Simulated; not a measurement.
# SiGe2H (doublet): correlated methods under varied settings

What do other methods and options give for SiGe2H (doublet) at this geometry, and how long do they take?

Method: the settings change from run to run; program: unnamed code, Gaussian basis.

27 further runs of the same task are left out: 1 for a known fault of the program, 14 that didn't finish, 12 set aside as unsound or not needed. Runs told in other sessions of the task aren't counted.

### Step 1. The system

The geometry is a PBE0/def2-TZVP stationary point (not a proven minimum). No spin-orbit coupling is included. The filled d shell of Ge may be among the frozen orbitals whatever the setting's name suggests.

4 atoms, charge 0, spin multiplicity 2.

Atoms are counted from 1 here; the program's logs count them from 0.

Bond lengths: Ge1–Si2 2.395 Å, Ge1–Ge3 2.530 Å, Si2–Ge3 2.211 Å, Si2–H4 1.493 Å. Angles: Si2–Ge1–Ge3 53.3°, Ge1–Si2–Ge3 66.5°, Ge1–Si2–H4 128.2°, Ge3–Si2–H4 165.3°, Ge1–Ge3–Si2 60.2°.

### Step 2. NEVPT2(1,6)/STO-3G

The input, in.yaml:

```yaml
crystal:
  periodic: [false, false, false]
  atoms:
    - {symbol: Ge, position_ang: [0.000000, -0.254406, 1.307346]}
    - {symbol: Si, position_ang: [0.000000, 1.579840, -0.232472]}
    - {symbol: Ge, position_ang: [0.000000, -0.398617, -1.218485]}
    - {symbol: H, position_ang: [0.000000, 3.040813, 0.073648]}
basis:
  gaussian: {orbitals: STO-3G}
magnetization: {spin_polarized: false, initial_magnetization: 1}
hamiltonian: {pseudopotentials: {relativity: scalar}}
correlation: {method: sc_nevpt2, electrons: outside_noble_gas, active_space: {window: {electrons: 1, orbitals: 6}}}
scf: {lower_state_search: off}
```

Launch:

```sh
dft run in.yaml --threads 1 --pin off --events-out ev --progress --plain --max-ram 2393MiB
```

The log of the run:

```text
Functional definition: HF
  name "HF"
  cite "Fock, Z. Phys. 61, 126 (1930) doi:10.1007/BF01340294"
  parent pbe
  exchange = exact_x
  correlation = 0
these checks for a lower state are left out or cut short: stability, starts, cluster_reference, orbital_swaps, neighbouring_geometries, increment
459 factors; integrals over basis functions are off by at most 2.2e-5 eV
mean field evaluation 1: about -120371.3847 eV, gradient 1.4e1 eV
mean field evaluation 2: about -120371.3933 eV, gradient 1.4e1 eV
mean field evaluation 4: about -120372.5363 eV, gradient 1.5e0 eV
mean field evaluation 8: about -120372.6032 eV, gradient 2.7e-1 eV
mean field -120372.62022546 eV, -4423.6122017931 hartree, gradient 7.9e-6 eV, S^2 0.750000; 0 other end points of the search recorded, 0 dependent functions left out
reference -120372.62022546 eV, -4423.6122017931 hartree; 40, 39 occupied and 6, 7 virtual orbitals, 459 factors
state -120372.62022546 eV, -4423.6122017931 hartree
state -120372.62022546 eV, -4423.6122017931 hartree; corrected -120375.70702872 eV, -4423.7256397205 hartree
WARN: 5 active orbitals are nearly empty or full. The corrections depend on them more than the energy does, and are more stable in an active space without them
Total energy: -120375.70702872 eV, -4423.7256397205 hartree
Relativity: scalar
Checks for a lower state left out: stability, starts, cluster_reference, orbital_swaps, neighbouring_geometries, increment
```

Wall time 2.1 s (1 thread of Arm Neoverse V2, shared host).

From the report: 4 determinants; active occupations 1.00, 0.00, 0.00, 0.00, 0.00, 0.00. The report marks this result as in doubt.

### Step 3. CISD/6-31G

The input, in.yaml:

```yaml
crystal:
  periodic: [false, false, false]
  atoms:
    - {symbol: Ge, position_ang: [0.000000, -0.254406, 1.307346]}
    - {symbol: Si, position_ang: [0.000000, 1.579840, -0.232472]}
    - {symbol: Ge, position_ang: [0.000000, -0.398617, -1.218485]}
    - {symbol: H, position_ang: [0.000000, 3.040813, 0.073648]}
basis:
  gaussian: {orbitals: 6-31G}
magnetization: {spin_polarized: false, initial_magnetization: 1}
correlation: {active_space: {ras: {orbitals: [6, 1, 33], electrons: 13, max_holes: 2, max_particles: 2}, fixed_orbitals: true}}
```

The command is unchanged.

The log of the run:

```text
Functional definition: HF
  name "HF"
  cite "Fock, Z. Phys. 61, 126 (1930) doi:10.1007/BF01340294"
  parent pbe
  exchange = exact_x
  correlation = 0
672 factors; integrals over basis functions are off by at most 3.7e-4 eV
mean field evaluation 1: about -120803.0010 eV, gradient 6.8e0 eV
mean field evaluation 2: about -120803.0655 eV, gradient 6.9e0 eV
mean field evaluation 4: about -120803.4484 eV, gradient 1.5e0 eV
mean field evaluation 8: about -120803.4690 eV, gradient 1.9e-1 eV
mean field evaluation 16: about -120803.4756 eV, gradient 3.0e-6 eV
mean field evaluation 32: about -120803.4756 eV, gradient 2.3e-6 eV
mean field evaluation 64: about -120803.4616 eV, gradient 9.6e-1 eV
mean field evaluation 96: about -120803.4654 eV, gradient 1.0e0 eV
mean field -120803.47561773 eV, -4439.4458454149 hartree, gradient 3.0e-6 eV, S^2 0.750000; 11 other end points of the search recorded, 0 dependent functions left out
reference -120803.47561773 eV, -4439.4458454149 hartree; 40, 39 occupied and 33, 34 virtual orbitals, 672 factors
state -120807.75168282 eV, -4439.6029879084 hartree
Total energy: -120807.75168282 eV, -4439.6029879084 hartree
```

Wall time 14 s (1 thread of Arm Neoverse V2, shared host).

From the report: 55,713 determinants.

### Step 4. BCCD(T) on ROHF/cc-pVDZ

in.yaml: that of step 3 with these lines changed.

```diff
@@ -8,4 +8,5 @@
 basis:
-  gaussian: {orbitals: 6-31G}
+  gaussian: {orbitals: cc-pVDZ}
 magnetization: {spin_polarized: false, initial_magnetization: 1}
-correlation: {active_space: {ras: {orbitals: [6, 1, 33], electrons: 13, max_holes: 2, max_particles: 2}, fixed_orbitals: true}}
+hamiltonian: {pseudopotentials: {relativity: scalar}}
+correlation: {method: bccd_t, electrons: outside_noble_gas}
```

Same command.

The log of the run, shortened:

```text
Functional definition: HF
  name "HF"
  cite "Fock, Z. Phys. 61, 126 (1930) doi:10.1007/BF01340294"
  parent pbe
[...]
886 factors; integrals over basis functions are off by at most 1.2e-3 eV
[...]
mean field -121768.13899939 eV, -4474.8965708185 hartree, gradient 4.9e-6 eV, S^2 0.750000; 14 other end points of the search recorded, 0 dependent functions left out
[...]
determinant -121768.13899939 eV, -4474.8965708185 hartree, with singles and doubles -121775.70356517 eV, -4475.1745634836 hartree
determinant -121767.42744163 eV, -4474.8704215531 hartree, with singles and doubles -121775.02603982 eV, -4475.1496648863 hartree
determinant -121767.28043096 eV, -4474.8650190106 hartree, with singles and doubles -121774.47578343 eV, -4475.1294433366 hartree
determinant -121765.73852899 eV, -4474.8083551586 hartree, with singles and doubles -121773.45110667 eV, -4475.0917871602 hartree
determinant -121765.12662350 eV, -4474.7858680466 hartree, with singles and doubles -121773.04097910 eV, -4475.0767152501 hartree
33 core orbitals not correlated: weight in the atoms' cores, before any rotation towards them, 1.000 or more for the frozen orbitals, at most 0.000 for the correlated occupied ones
reference -121768.13899939 eV, -4474.8965708185 hartree; 7, 6 occupied and 37, 38 virtual orbitals, 886 factors
second order -6.73690524 eV of doubles, -0.07510198 eV of singles
cycle   1  -7.55102242 eV  change    1.4e-2 eV  update   9.1e-3
[...]
cycle  13  -7.55358381 eV  change    1.3e-5 eV  update   1.1e-5
perturbative correction -0.49468234 eV, -0.0181792405 hartree
Total energy: -121776.18726554 eV, -4475.1923391442 hartree
Relativity: scalar
```

Wall time 62 s (1 thread of Arm Neoverse V2, shared host); peak memory 0.26 GiB.

From the report: correlation -8.0483 eV; largest double amplitude 0.08.

### Step 5. The runs in one table

 † marks a result that the program doubts.

| level | correlated | functions | energy (eV) | time |
| --- | --- | --- | --- | --- |
| NEVPT2(1,6)/STO-3G (relativity set) † | outside noble gas | 46 | -120375.7070 | 2.1 s |
| CISD/6-31G | outside noble gas | 73 | -120807.7517 | 14 s |
| BCCD(T) on ROHF/cc-pVDZ (relativity set) | outside noble gas | 77 | -121776.1873 | 62 s |

### Step 6. What came out

| quantity | value |
| --- | --- |
| runs | 3 |
| quickest | NEVPT2(1,6)/STO-3G (relativity set) †, 2.1 s |
| slowest | BCCD(T) on ROHF/cc-pVDZ (relativity set), 62 s |

What this shows: BCCD(T) on ROHF/cc-pVDZ (relativity set) took 29 times as long as NEVPT2(1,6)/STO-3G (relativity set) †; the jobs differ in more than the method.
